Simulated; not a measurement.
# InAg3: stress in a strained cell, part 2 of 2

Aim: deform InAg3 (zz strain of +2 %) and compute stress, forces and field gradients with LAPW, PAW and all-electron datasets made for the crystal.

DFT PBEsol; a database cell (COD). «Crystal datasets» are all-electron PAW datasets made for this crystal.

## 5. All-electron PAW on datasets made for the crystal

input.yaml

```yaml
crystal:
  lattice:
    - [4.144, 0.0, 0.0]
    - [0.0, 4.144, 0.0]
    - [0.0, 0.0, 4.22688]
  atoms:
    - { symbol: In, position: [0.0, 0.0, 0.0] }
    - { symbol: Ag, position: [0.0, 0.5, 0.5] }
    - { symbol: Ag, position: [0.5, 0.0, 0.5] }
    - { symbol: Ag, position: [0.5, 0.5, 0.0] }
kpoints:
  mp_grid: { grid: [9, 9, 9] }
scf:
  occupations: { method: fermi_dirac, width: 0.05 }
hamiltonian:
  xc: pbesol
  pseudopotentials: { kind: all_electron, datasets: crystal }
output:
  forces: true
  stress: true
  eigenvalues: true
  efg: { contact_densities: true }
```

The run is started by

```bash
$ dft run input.yaml --threads 1 --pin off --max-ram 4096MiB --backend cpu --events-out ev --progress --plain --runs-dir out
```

Log:

```text
hamiltonian.pseudopotentials.datasets: crystal makes datasets for this crystal and solves the spheres of its atoms anew in each pass: cutoff 260.0 eV, the density's 1040.0 eV; for an error of 0.50 meV an atom under PBE, 2.0 meV for the cell; an energy difference from a run of another recipe may be off by several times the error for the cell, under r2SCAN by more, where some 0.1 meV an atom stays at smaller errors; Ag in spheres of 1.376 Å, 11 of its electrons in bands; In in spheres of 1.376 Å, 13 of its electrons in bands
band count auto-derived: 29 (N_el = 46.0; filled up to band 23; 28 by the electrons, moments and atoms)
Ag, In: output.efg is read without spin–orbit coupling, which moves field gradients at and beside such atoms by some per cent and up to a factor of two; PAW files take it under magnetization.noncollinear and magnetization.spin_orbit
Engine: dft
Pseudopotentials: kind: all_electron
Pseudopotential: In, paw, valence charge 13, recommended cutoff 260 eV (normal), Koelling and Harmon's equation, gaussian nucleus
Pseudopotential: Ag, paw, valence charge 11, recommended cutoff 260 eV (normal), Koelling and Harmon's equation, gaussian nucleus
Functional definition: PBEsol
  exchange = pbesol_x
  correlation = pbesol_c
Crystal: 4 atoms, lattice volume = 72.587 Å³
Basis set: ecut = 260 eV, 707 PW (Γ), exchange–correlation on 48×48×48 points (8 copies of the dense FFT grid, shifted against one another)
Bands: 29, of which v1, the nominal top of the filled ones, is band 23 counted from 1 (22 counted from 0)
Symmetry: 16 space group operations
Space group: P4/mmm (ITA 123), of the structure as read, at distance tolerance 4.2e-5 Å
k-points: 75 of 729
Non-local potential: In, projectors of the file, l = 0: 1, l = 1: 1, l = 2: 2
Non-local potential: Ag, projectors of the file, l = 0: 1, l = 1: 1, l = 2: 2
PAW form: soft (Blöchl's): semilocal exchange-correlation on the pseudo side does not see the compensation charge
PAW one-centre angular grid: In, 590 points (default); XC on its mesh's 1869 points in the sphere
PAW one-centre angular grid: Ag, 590 points (default); XC on its mesh's 1875 points in the sphere
Initial density: superposition of atomic densities (neutral atoms: chi_scale 0, normalization atom)
Initial wavefunctions: pseudopotential atomic-orbital guess
Functional: x = pbesol(κ = 0.804, μ = 0.12345679012345678), c = pbesol(β = 0.046)
iter 1 solved again at ethr=1.21e-2 eV; its pass at ethr=1.00e-1 eV (dr2=5.57e0 eV) is discarded
SCF iter   1: F=—  HF=-593739.227132 eV  |F-HF|=—  |Δ(HF+E_count)|=         —  Δρ=8.32e-2  dr2=5.49e0  ethr=1.21e-2  ⟨swp⟩=2.2  Hψ=10710  notcnv=0
preconditioner: auto → Kerker (q_TF=auto, 2.529 Å⁻¹)  [metal: Δε(μ)=0.010 eV  Ē_g=10.874 eV  σ=0.050 eV  W_gap=0.05  n_scr=18 (ndim 8)  ℏωp=29.6 eV  f_vac=0.000  D(μ)=2.15/eV (n_scr^D=18)]
SCF iter   2: F=—  HF=-593738.262236 eV  |F-HF|=—  |Δ(HF+E_count)|=   9.65e-1  Δρ=4.02e-2  dr2=1.37e0  ethr=1.19e-2  ⟨swp⟩=2.0  Hψ=4350  notcnv=0
iter 3 solved again at ethr=7.59e-5 eV; its pass at ethr=2.97e-3 eV (dr2=3.49e-2 eV) is discarded
SCF iter   3: F=—  HF=-593737.724791 eV  |F-HF|=—  |Δ(HF+E_count)|=   5.37e-1  Δρ=6.84e-3  dr2=3.38e-2  ethr=7.59e-5  ⟨swp⟩=3.1  Hψ=9811  notcnv=0  defer=1
SCF iter   4: F=—  HF=-593737.793668 eV  |F-HF|=—  |Δ(HF+E_count)|=   6.89e-2  Δρ=6.66e-3  dr2=2.47e-2  ethr=7.34e-5  ⟨swp⟩=3.2  Hψ=5787  notcnv=0
SCF iter   5: F=—  HF=-593737.799731 eV  |F-HF|=—  |Δ(HF+E_count)|=   6.06e-3  Δρ=7.41e-4  dr2=4.51e-4  ethr=5.36e-5  ⟨swp⟩=3.0  Hψ=4688  notcnv=0
SCF iter   6: F=—  HF=-593737.803705 eV  |F-HF|=—  |Δ(HF+E_count)|=   3.97e-3  Δρ=3.81e-4  dr2=1.41e-4  ethr=9.80e-7  ⟨swp⟩=3.0  Hψ=5020  notcnv=0
SCF iter   7: F=—  HF=-593737.803676 eV  |F-HF|=—  |Δ(HF+E_count)|=   2.88e-5  Δρ=1.41e-4  dr2=1.26e-5  ethr=3.06e-7  ⟨swp⟩=3.0  Hψ=4442  notcnv=0
SCF iter   8: F=—  HF=-593737.803670 eV  |F-HF|=—  |Δ(HF+E_count)|=   5.41e-6  Δρ=6.78e-5  dr2=3.96e-6  ethr=2.75e-8  ⟨swp⟩=3.0  Hψ=4476  notcnv=0
SCF iter   9: F=—  HF=-593737.803669 eV  |F-HF|=—  |Δ(HF+E_count)|=   1.17e-6  Δρ=1.49e-5  dr2=2.09e-7  ethr=8.62e-9  ⟨swp⟩=3.0  Hψ=4727  notcnv=0
SCF iter  10: F=-593737.803669 eV  HF=-593737.803669 eV  |F-HF|=1.34e-8  |Δ(HF+E_count)|=   9.90e-9  Δρ=3.68e-6  dr2=1.21e-8  ethr=4.54e-10  ⟨swp⟩=3.0  Hψ=4578  notcnv=0
SCF 1 converged in 10 iterations: F = -593737.803681 eV  dr2 = 1.21e-8
  Residual-converged pass: ⟨swp⟩=3.0  Hψ=4516  notcnv=0  max |occ|·‖R‖ = 6.6e-6 eV (tolerance 6.7e-6 eV)  dr2=1.24e-8  dr2_onsite=9.08e-9  max |Δocc| = 5.8e-11
SCF converged after 10 iterations
Free energy (F): -593737.803681 eV
Harris-Foulkes:  -593737.803681 eV  (|F-HF|=1.34e-8)
Internal energy: -593737.786502 eV  (E = F + TS)
E sigma→0 (E₀):  -593737.795092 eV
Entropy (-TS):   -0.017179 eV (-4.295 meV/atom)
Past the cutoff: the bands carry plane waves up to 1.75 times it, of which those up to 1.5 times it add -0.000429 eV an atom, each by itself; the spheres take 0.000489 eV an atom off the energy for waves past 1.75 times it
By the cutoff:   a pressure is off by up to 0.009 GPa (1.2 times the spheres' own share and the shells' term, over an atom's volume, and 0.004 GPa: a bound that held against runs at twice the plane waves)
Past the cutoffs: a stress includes 0.0004 GPa for waves and charges beyond them, in addition to the slope of what the spheres take
In the spheres:  the bands' charges fall short by 4.2e-6 e at most (sound up to 1e-3)
Fermi energy:    18.430198 eV
--- Per-component energies (eV) ---
  The terms above E_closure are by the made datasets' own strengths, without shells solved beside the bands.
--- Forces (eV/Å), atoms counted from 1 ---
  atom   1  In    -0.00000000     0.00000000     0.00000000
  atom   2  Ag     0.00000000    -0.00000000     0.00000000
  atom   3  Ag     0.00000000     0.00000000     0.00000000
  atom   4  Ag     0.00000000     0.00000000     0.00000000
  max |Σ_I F_I| component: 1.91e-29 eV/Å
--- Stress (GPa, compression-positive) ---
       -2.258513       0.000000       0.000000
        0.000000      -2.258513       0.000000
        0.000000       0.000000      -1.929185
  P = ⅓ Tr σ = -2.1487 GPa (-21.487 kbar)
--- PAW observables at the nuclei: V_zz in 10²¹ V/m², potentials from the cell's mean, atoms counted from 1 ---
  atom   1  In V_zz =    -0.852249   η = 0.0000   by run symmetry: allowed
            electrostatic potential = -7943.031721 V   contact ρ = 1131293.301806 e/Å³
  atom   2  Ag V_zz =    -3.186645   η = 0.2085   by run symmetry: allowed
            electrostatic potential = -7480.335908 V   contact ρ = 946991.414937 e/Å³
  atom   3  Ag V_zz =    -3.186645   η = 0.2085   by run symmetry: allowed
            electrostatic potential = -7480.335910 V   contact ρ = 946991.414957 e/Å³
  atom   4  Ag V_zz =    -4.289281   η = 0.0000   by run symmetry: allowed
            electrostatic potential = -7480.304102 V   contact ρ = 946991.754999 e/Å³
--- Band table (eV; the first three rows and the last of 75) ---
  k-point 0: bands = ["3.6852", "3.6930", "3.7155", "3.7284", "3.7284", "9.0605", "11.7618", "12.3894", "12.4078", "12.4078", "12.5969", "12.6234", "13.8816", "13.9426", "13.9426", "14.4799", "14.5674", "14.8565", "15.1084", "15.1084", "15.1922", "17.9416", "18.2363", "18.2363", "21.2798", "22.9099"]
  k-point 1: bands = ["3.6879", "3.7013", "3.7162", "3.7306", "3.7306", "9.1734", "11.8209", "12.4029", "12.4432", "12.4432", "12.5733", "12.6803", "13.8609", "13.8900", "13.8900", "14.4172", "14.5636", "14.8078", "14.9612", "14.9612", "15.1923", "17.1841", "18.5227", "18.5227", "21.6799", "23.2296"]
  k-point 2: bands = ["3.6946", "3.7180", "3.7224", "3.7361", "3.7361", "9.5048", "11.9837", "12.4387", "12.4857", "12.5430", "12.5430", "12.8415", "13.7607", "13.7607", "13.8070", "14.2417", "14.5366", "14.6366", "14.6366", "14.6842", "15.1925", "15.8763", "19.2528", "19.2528", "21.8707", "23.3383"]
  k-point 74: bands = ["3.6845", "3.6989", "3.6992", "3.7965", "3.8010", "10.7369", "12.3437", "12.4104", "12.4256", "13.1775", "13.2007", "13.2675", "13.8829", "14.0033", "14.0228", "14.0698", "14.1326", "14.7359", "14.7658", "14.9278", "15.6395", "16.3046", "16.3332", "17.3623", "18.3283", "20.3419"]
```

Wall time 24 s (1 thread of Arm Neoverse V1, shared host); peak memory 0.71 GiB.

Result: pressure -2.15 GPa; no gap; Vzz In1 -0.85 (η = 0.00), Ag2 -3.19 (η = 0.21), Ag4 -4.29 (η = 0.00) (10²¹ V/m²).

## 6. Stress and forces compared

Stress (GPa, compression positive):

| method | xx | yy | zz | yz | xz | xy |
| --- | --- | --- | --- | --- | --- | --- |
| LAPW | -2.26 | -2.26 | -1.93 | 0.00 | 0.00 | 0.00 |
| PAW | -2.25 | -2.25 | -1.92 | 0.00 | 0.00 | 0.00 |
| crystal datasets | -2.26 | -2.26 | -1.93 | 0.00 | 0.00 | 0.00 |

| method | pressure (GPa) | Vzz In1 (10²¹ V/m²) | Vzz Ag2 (10²¹ V/m²) | Vzz Ag4 (10²¹ V/m²) | SCF cycles, by the record's count |
| --- | --- | --- | --- | --- | --- |
| LAPW | -2.15 | – | – | – | 10 |
| PAW | -2.14 | -0.84 | -3.18 | -4.28 | 7 |
| crystal datasets | -2.15 | -0.85 | -3.19 | -4.29 | 10 |

## 7. Results

This closing draws on all 2 parts.

| quantity | value |
| --- | --- |
| pressure | LAPW -2.15, PAW -2.14, crystal datasets -2.15 GPa |
| largest shear or deviatoric stress (LAPW) | 0.22 GPa |

In words: The largest part of the stress beyond the pressure is 0.22 GPa in size, in the zz component; the atoms are carried along and not relaxed. No run of the undeformed cell stands beside it, so pressure and stress hold what the given cell had before the change, as far as its symmetry allows. PAW: stress within 0.01 GPa of LAPW. Crystal datasets: stress within 0.01 GPa of LAPW.
